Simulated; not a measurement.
# Mn3Sb4: one candidate of a structure search, part 4 of 4

Where does this trial cell of Mn3Sb4 go when cell and atoms are let free?

DFT PBE, scalar-relativistic, plane waves, PAW.

## (5) Variant: occupations.method tetrahedron_uncorrected, width left out

input.yaml reads:

```yaml
crystal:
  lattice:
    - [5.7851749562, 0.0, 0.0]
    - [0.0, 5.7851749562, 0.0]
    - [0.0, 0.0, 5.7851749562]
  atoms:
    - { symbol: Mn, position: [0.0, 0.0, 0.5], spin: 3.69 }
    - { symbol: Mn, position: [0.5, 0.0, 0.0], spin: 3.69 }
    - { symbol: Mn, position: [0.0, 0.5, 0.0], spin: 3.69 }
    - { symbol: Sb, position: [0.7197651195, 0.7197651195, 0.7197651195], spin: -0.23 }
    - { symbol: Sb, position: [0.2802348805, 0.2802348805, 0.7197651195], spin: -0.23 }
    - { symbol: Sb, position: [0.2802348805, 0.7197651195, 0.2802348805], spin: -0.23 }
    - { symbol: Sb, position: [0.7197651195, 0.2802348805, 0.2802348805], spin: -0.23 }
basis:
  ecutwfc: 420
kpoints:
  mp_grid: { grid: [8, 8, 8] }
hamiltonian:
  xc: pbe
scf:
  occupations: { method: tetrahedron_uncorrected }
output:
  forces: true
  eigenvalues: true
  stress: true
magnetization:
  spin_polarized: true
```

On the command line:

```bash
$ dft run input.yaml --threads 1 --pin off --max-ram 2560MiB --backend cpu --events-out ev --progress --plain --runs-dir out
```

Log:

```text
Warning: RAYON_NUM_THREADS=1 ignored (pool sized by the plan → 1); use --threads N
Engine: dft, x86_64-unknown-linux-gnu
Pseudopotentials: kind: paw
Pseudopotential: Mn, paw, valence charge 15, recommended cutoff 420 eV (normal), Mn.paw
Pseudopotential: Sb, paw, valence charge 15, recommended cutoff 420 eV (normal), Sb.paw
Functional definition: PBE
  parameter kappa = 0.804
  parameter beta = 0.06672455060314922
  exchange = pbe_x(kappa = kappa, mu = beta*pi^2/3)
  correlation = pbe_c(beta = beta)
Crystal: 7 atoms, lattice volume = 193.620 Å³
Basis set: ecut = 420 eV, 3791 PW (Γ), exchange–correlation on 80×80×80 points (8 copies of the dense FFT grid, shifted against one another)
Bands: 71, of which v1, the nominal top of the filled ones, is band 53 counted from 1 (52 counted from 0)
Symmetry: 24 space group operations
Space group: P-43m (ITA 215), of the structure as read, at distance tolerance 5.8e-5 Å
Magnetic group: BNS 215.70 (UNI 1572), of the structure as read, at distance tolerance 5.8e-5 Å
k-points: 35 of 512 (time reversal used)
Non-local potential: Mn, projectors of the file, l = 0: 3, l = 1: 2, l = 2: 3, l = 3: 1
Non-local potential: Sb, projectors of the file, l = 0: 2, l = 1: 2, l = 2: 2, l = 3: 2
PAW form: soft (Blöchl's): semilocal exchange-correlation on the pseudo side does not see the compensation charge
PAW one-centre angular grid: Mn, 590 points (default); XC on 64 Gauss nodes
PAW one-centre angular grid: Sb, 590 points (default); XC on 64 Gauss nodes
Initial density: superposition of atomic densities (chi_scale 0.1, normalization cell)
Starting moments: Σ|m| = 11.99 μB on 7 of 7 sites
Initial wavefunctions: pseudopotential atomic-orbital guess
Functional: x = pbe(κ = 0.804, μ = 0.2195149727645171), c = pbe(β = 0.06672455060314922)
SCF iter   1: F=—  HF=-37631.736343 eV  |F-HF|=—  |Δ(HF+E_count)|=         —  Δρ=6.67e-2 (↑2.81e-2 ↓6.67e-2)  dr2=2.25e1  dr2_m=1.03e0  M=8.455 μB ∫|m|=10.127 μB  β_m=0.30  ethr=3.10e-3  ⟨swp⟩=6.2  Hψ=18809  notcnv=0  defer=70
preconditioner: auto → Kerker (q_TF=auto, 2.464 Å⁻¹)  [metal: no gap  n_scr=56 (ndim 8)  ℏωp=17.1 eV  f_vac=0.002]
spin=Collinear: Kerker preconditioning applied to the charge; magnetization (m = ρ↑ − ρ↓) channel mixes plain (no charge-response kernel on spin).
SCF iter   2: F=—  HF=-37630.769288 eV  |F-HF|=—  |Δ(HF+E_count)|=   9.67e-1  Δρ=3.21e-2 (↑3.21e-2 ↓1.97e-2)  dr2=2.89e0  dr2_m=3.24e-1  M=9.000 μB ∫|m|=11.580 μB  β_m=1.00  ethr=3.10e-3  ⟨swp⟩=3.0  Hψ=10793  notcnv=0  defer=563
SCF iter   3: F=—  HF=-37630.939584 eV  |F-HF|=—  |Δ(HF+E_count)|=   1.70e-1  Δρ=1.04e-2 (↑8.70e-3 ↓1.04e-2)  dr2=6.71e-1  dr2_m=5.31e-2  M=9.000 μB ∫|m|=12.073 μB  β_m=1.00  ethr=2.76e-3  ⟨swp⟩=2.2  Hψ=6868  notcnv=0  defer=538
SCF iter   4: F=—  HF=-37630.821619 eV  |F-HF|=—  |Δ(HF+E_count)|=   1.18e-1  Δρ=9.14e-3 (↑9.14e-3 ↓3.03e-3)  dr2=2.54e-1  dr2_m=2.04e-2  M=9.000 μB ∫|m|=12.285 μB  β_m=1.00  ethr=6.39e-4  ⟨swp⟩=2.5  Hψ=8776  notcnv=0  defer=539
SCF iter   5: F=—  HF=-37630.814222 eV  |F-HF|=—  |Δ(HF+E_count)|=   7.40e-3  Δρ=5.83e-3 (↑4.12e-3 ↓5.83e-3)  dr2=2.36e-1  dr2_m=2.21e-3  M=9.000 μB ∫|m|=12.468 μB  β_m=1.00  ethr=2.42e-4  ⟨swp⟩=2.7  Hψ=8035  notcnv=0  defer=535
SCF iter   6: F=—  HF=-37630.814054 eV  |F-HF|=—  |Δ(HF+E_count)|=   1.68e-4  Δρ=1.12e-3 (↑7.98e-4 ↓1.12e-3)  dr2=5.57e-3  dr2_m=1.12e-4  M=9.000 μB ∫|m|=12.473 μB  β_m=0.30  ethr=2.25e-4  ⟨swp⟩=2.0  Hψ=6022  notcnv=0  defer=539
Mixer restart at iter 6: flushing history
spin-set hold released at iteration 6 (site moments contracting): the magnetisation degrees of freedom join the quasi-Newton model from the next iteration; the mixer history was flushed
SCF iter   7: F=—  HF=-37630.826551 eV  |F-HF|=—  |Δ(HF+E_count)|=   1.25e-2  Δρ=9.61e-4 (↑9.61e-4 ↓5.40e-4)  dr2=3.96e-3  dr2_m=2.11e-4  M=9.000 μB ∫|m|=12.465 μB  β_m=0.56  ethr=5.30e-6  ⟨swp⟩=2.7  Hψ=7651  notcnv=0  defer=539
SCF iter   8: F=—  HF=-37630.839173 eV  |F-HF|=—  |Δ(HF+E_count)|=   1.26e-2  Δρ=1.24e-3 (↑1.07e-3 ↓1.24e-3)  dr2=1.07e-2  dr2_m=3.57e-5  M=9.000 μB ∫|m|=12.490 μB  β_m=0.59  ethr=3.77e-6  ⟨swp⟩=3.0  Hψ=9110  notcnv=0  defer=539
SCF iter   9: F=—  HF=-37630.839989 eV  |F-HF|=—  |Δ(HF+E_count)|=   8.16e-4  Δρ=1.78e-4 (↑1.64e-4 ↓1.78e-4)  dr2=3.49e-4  dr2_m=1.89e-5  M=9.000 μB ∫|m|=12.485 μB  β_m=0.79  ethr=3.77e-6  ⟨swp⟩=2.2  Hψ=7572  notcnv=0  defer=539
SCF iter  10: F=—  HF=-37630.840094 eV  |F-HF|=—  |Δ(HF+E_count)|=   1.05e-4  Δρ=9.79e-5 (↑9.28e-5 ↓9.79e-5)  dr2=1.07e-4  dr2_m=1.61e-7  M=9.000 μB ∫|m|=12.489 μB  β_m=0.90  ethr=3.32e-7  ⟨swp⟩=2.1  Hψ=6634  notcnv=0  defer=539
SCF iter  11: F=—  HF=-37630.840115 eV  |F-HF|=—  |Δ(HF+E_count)|=   2.07e-5  Δρ=3.67e-5 (↑2.61e-5 ↓3.67e-5)  dr2=1.21e-5  dr2_m=1.40e-7  M=9.000 μB ∫|m|=12.489 μB  β_m=0.95  ethr=1.02e-7  ⟨swp⟩=2.1  Hψ=6409  notcnv=0  defer=539
SCF iter  12: F=—  HF=-37630.840122 eV  |F-HF|=—  |Δ(HF+E_count)|=   6.81e-6  Δρ=1.67e-5 (↑9.44e-6 ↓1.67e-5)  dr2=2.06e-6  dr2_m=4.44e-8  M=9.000 μB ∫|m|=12.489 μB  β_m=0.97  ethr=1.16e-8  ⟨swp⟩=2.1  Hψ=6793  notcnv=0  defer=539
SCF iter  13: F=—  HF=-37630.840122 eV  |F-HF|=—  |Δ(HF+E_count)|=   9.61e-8  Δρ=7.35e-6 (↑7.35e-6 ↓6.34e-6)  dr2=5.43e-7  dr2_m=8.87e-10  M=9.000 μB ∫|m|=12.489 μB  β_m=0.99  ethr=1.97e-9  ⟨swp⟩=2.1  Hψ=6677  notcnv=0  defer=539
SCF iter  14: F=—  HF=-37630.840122 eV  |F-HF|=—  |Δ(HF+E_count)|=   6.69e-9  Δρ=4.93e-6 (↑4.93e-6 ↓3.98e-6)  dr2=2.16e-7  dr2_m=6.67e-10  M=9.000 μB ∫|m|=12.489 μB  β_m=0.96  ethr=5.17e-10  ⟨swp⟩=2.0  Hψ=5147  notcnv=0  defer=539
iter 15 met the thresholds in force, and the SCF goes on: an eigenvalue changes by 24.24 meV, over its tolerance of 10.00 meV (output.eigenvalues, Limitations)
SCF iter  15: F=-37630.840122 eV  HF=-37630.840122 eV  |F-HF|=1.33e-8  |Δ(HF+E_count)|=   1.24e-8  Δρ=1.56e-6 (↑1.56e-6 ↓1.47e-6)  dr2=1.83e-8  dr2_m=2.85e-11  M=9.000 μB ∫|m|=12.489 μB  β_m=0.98  ethr=9.52e-11  ⟨swp⟩=9.0  Hψ=20172  notcnv=0
iter 16 met the thresholds in force, and the SCF goes on: an eigenvalue changes by 24.24 meV, over its tolerance of 10.00 meV (output.eigenvalues, Limitations)
SCF iter  16: F=-37630.840122 eV  HF=-37630.840122 eV  |F-HF|=5.75e-10  |Δ(HF+E_count)|=   1.24e-9  Δρ=3.98e-7 (↑3.98e-7 ↓3.05e-7)  dr2=1.09e-9  dr2_m=6.18e-12  M=9.000 μB ∫|m|=12.489 μB  β_m=0.99  ethr=1.75e-11  ⟨swp⟩=1.9  Hψ=11716  notcnv=0
SCF iter  17: F=-37630.840122 eV  HF=-37630.840122 eV  |F-HF|=1.46e-11  |Δ(HF+E_count)|=  1.46e-11  Δρ=6.61e-8 (↑6.61e-8 ↓6.42e-8)  dr2=5.20e-11  dr2_m=2.31e-13  M=9.000 μB ∫|m|=12.489 μB  ethr=1.04e-12  ⟨swp⟩=1.0  Hψ=12603  notcnv=0
SCF 1 converged in 17 iterations: F = -37630.840122 eV  dr2 = 5.20e-11
SCF converged after 17 iterations
an eigenvalue changed by more than its tolerance at an iteration that met the thresholds in force, so the SCF went on 2 times: the last check found none over its tolerance
Magnetization: 9.0000 μB (57.0000 up, 48.0000 down)
Absolute magnetization: 12.5053 μB (∫|ρ↑−ρ↓|, with the PAW one-centre terms)
Spin contamination: 1.3170 ħ² per cell (⟨S²⟩ above its minimum at these occupations)
Per-site moments (μB) at R_I (Å): [(3.3615907298402106, 1.081429608111941), (3.3615907298402092, 1.081429608111941), (3.361590729840213, 1.081429608111941), (-0.20653783815350282, 1.081429608111941), (-0.20653783815350302, 1.081429608111941), (-0.20653783815350313, 1.081429608111941), (-0.206537838153503, 1.081429608111941)]
Free energy (F): -37630.840122 eV
Harris-Foulkes:  -37630.840122 eV  (|F-HF|=1.46e-11)
Internal energy: -37630.839986 eV  (E = F + TS)
E sigma→0 (E₀):  -37630.840122 eV
Entropy (-TS):   -0.000136 eV (-0.019 meV/atom)
Fermi energy:    8.461489 eV
--- Per-component energies (eV) ---
  E_band       = -1722.085870
  E_kinetic    = 1732.802723
  E_local      = -14501.969656  (includes V_loc(G=0)·N_el)
  E_nonlocal   = 2195.578355
  E_hartree    = 6280.501375
  E_xc         = -886.635998
  E_vxc        = -810.477647  (∫ρ·V_xc dr)
  E_paw        = -22217.018344  (= ΣΔE_a)
  E_vpaw       = -2899.022422  (= ΣTr[D̂ρ^β])
  E_aug_tail   = -0.000035  (compensation charges beyond the density's cutoff)
  E_ewald      = -10234.098405
  E_smearing   = -0.000136  (= −TS)
  E_closure    = 0.000000  (closes the sum)
  Σ components = -37630.840122   (vs F -37630.840122, Δ=0.00e0)
--- Forces (eV/Å), atoms counted from 1 ---
  atom   1  Mn    -0.00000000    -0.00000000     0.00000000
  atom   2  Mn    -0.00000000    -0.00000000     0.00000000
  atom   3  Mn    -0.00000000     0.00000000    -0.00000000
  atom   4  Sb     0.00661934     0.00661934     0.00661934
  atom   5  Sb    -0.00661934    -0.00661934     0.00661934
  atom   6  Sb    -0.00661934     0.00661934    -0.00661934
  atom   7  Sb     0.00661934    -0.00661934    -0.00661934
  max |Σ_I F_I| component: 1.73e-16 eV/Å
--- Stress (GPa, compression-positive) ---
        0.064298      -0.000000       0.000000
       -0.000000       0.064298       0.000000
        0.000000       0.000000       0.064298
  P = ⅓ Tr σ = 0.0643 GPa (0.643 kbar)
--- Band table (eV; the first three rows and the last of 70) ---
  k-point 0 ↑: bands = ["-72.4411", "-72.4411", "-72.4411", "-41.2177", "-41.2177", "-41.2177", "-41.2175", "-41.2175", "-41.2175", "-41.1612", "-41.1612", "-41.1612", "-19.8818", "-19.8777", "-19.8777", "-19.8746", "-19.8746", "-19.8746", "-19.8593", "-19.8593", "-19.8593", "-19.8551", "-19.8551", "-19.8551", "-19.8280", "-19.8280", "-19.8280", "-19.8267", "-19.8267", "-19.8185", "-19.8185", "-19.8185", "-1.8236", "0.3550", "0.3550", "0.3550", "4.2029", "4.2029", "4.6492", "5.6546", "5.6546", "5.6546", "6.1203", "6.1203", "6.1203", "6.2237", "6.2237", "6.2237", "6.2295", "6.2295", "6.2487", "6.6254", "6.7935", "6.7935", "8.0340", "8.0340", "8.0340", "8.4459", "8.4459", "8.4459", "11.1120", "11.1120", "11.1120", "12.3927", "12.3927", "12.8906", "12.8906", "12.8906", "13.2112", "13.6838", "15.0473"]
  k-point 1 ↑: bands = ["-72.4411", "-72.4411", "-72.4411", "-41.2177", "-41.2177", "-41.2177", "-41.2175", "-41.2175", "-41.2175", "-41.1612", "-41.1612", "-41.1612", "-19.8815", "-19.8776", "-19.8773", "-19.8747", "-19.8745", "-19.8745", "-19.8596", "-19.8593", "-19.8593", "-19.8555", "-19.8552", "-19.8552", "-19.8289", "-19.8277", "-19.8277", "-19.8264", "-19.8258", "-19.8188", "-19.8188", "-19.8188", "-1.7693", "0.2266", "0.3578", "0.3578", "4.2678", "4.2850", "4.7106", "5.6247", "5.6552", "5.6552", "6.0546", "6.1154", "6.1337", "6.1337", "6.2150", "6.2150", "6.2369", "6.2478", "6.2964", "6.6194", "6.7866", "6.8834", "7.8811", "7.9403", "7.9403", "8.4076", "8.4732", "8.4732", "10.8851", "11.1515", "11.1515", "12.4672", "12.6497", "12.7405", "12.8665", "12.8665", "13.7997", "13.9064", "14.8052"]
  k-point 2 ↑: bands = ["-72.4411", "-72.4411", "-72.4411", "-41.2177", "-41.2177", "-41.2177", "-41.2175", "-41.2175", "-41.2175", "-41.1612", "-41.1612", "-41.1612", "-19.8805", "-19.8774", "-19.8761", "-19.8750", "-19.8743", "-19.8743", "-19.8603", "-19.8594", "-19.8594", "-19.8565", "-19.8553", "-19.8553", "-19.8300", "-19.8270", "-19.8270", "-19.8256", "-19.8248", "-19.8198", "-19.8195", "-19.8195", "-1.6110", "-0.0953", "0.3644", "0.3644", "4.4583", "4.4867", "4.8745", "5.5382", "5.6581", "5.6581", "5.9006", "5.9829", "6.0923", "6.0923", "6.2314", "6.2378", "6.2929", "6.2929", "6.3312", "6.3796", "6.7682", "7.3272", "7.5865", "7.6100", "7.6100", "8.3475", "8.7237", "8.7237", "10.3164", "10.9074", "10.9074", "12.4998", "12.8789", "13.2829", "13.2829", "13.6379", "14.1793", "14.5099", "14.6766"]
  k-point 34 ↓: bands = ["-68.7889", "-68.7889", "-68.7889", "-37.6395", "-37.6395", "-37.6395", "-37.6382", "-37.6382", "-37.6382", "-37.5710", "-37.5691", "-37.5691", "-19.9381", "-19.9355", "-19.9355", "-19.9355", "-19.9355", "-19.9355", "-19.9232", "-19.9232", "-19.9232", "-19.9162", "-19.9162", "-19.9162", "-19.8831", "-19.8831", "-19.8831", "-19.8827", "-19.8827", "-19.8827", "-19.8769", "-19.8769", "-0.6763", "-0.4183", "-0.4183", "-0.4183", "4.3561", "4.3561", "4.3561", "4.7988", "7.3559", "7.3559", "7.6003", "7.6003", "7.6003", "8.1774", "8.1774", "8.1774", "9.1053", "9.5260", "9.5260", "9.5260", "9.6473", "9.6473", "9.6473", "10.8628", "10.8628", "10.8628", "11.1107", "11.1107", "11.1107", "11.3543", "11.3543", "13.5856", "13.5856", "13.5856", "13.6751", "15.0797", "15.0797", "16.0334", "16.0334"]
```

Wall time 75 s (1 thread of AMD EPYC 9R14 (Zen 4), shared host); peak memory 0.93 GiB.

| run | ending | energy change | pressure (GPa) | gap (eV) | abs. moment (μB) | force (eV/Å) | cycles | time |
| --- | --- | --- | --- | --- | --- | --- | --- | --- |
| step 4 | converged | 0 | 0.0 | 0.00 | 12.52 | 0.02 | - | 3.2 min |
| variant | converged | +4.5 meV/atom (σ→0) | 0.1 | 0.00 | 12.51 | 0.01 | 17 | 75 s |

Changing the smearing moves the energy by +4.5 meV/atom (σ→0 values).

## (6) Results

The summary covers parts 1 to 4. Changes of volume or cell count from the first structure of part 1.

```
                              quantity                                                                      value
symmetry at the end (tolerance 0.05 Å)                                                space group P-43m (No. 215)
                     conventional cell  a = 5.785 Å, b = 5.785 Å, c = 5.785 Å, α = 90.00°, β = 90.00°, γ = 90.00°
                                volume                                                              27.66 Å³/atom
              energy over the elements                                                              +0.52 eV/atom
                       gap on the mesh                                                               none (metal)
                          total moment                                                               9.00 μB/cell
```

The space group P-43m (No. 215) is kept, and the volume per atom grows by 14.4 % from the first guess. The formation energy is positive, so the separate elements lie lower. No finished test with a distortion of lower symmetry is shown, so the end may be a saddle point. Spin-orbit coupling is left out for Sb. Other magnetic orders were not searched.
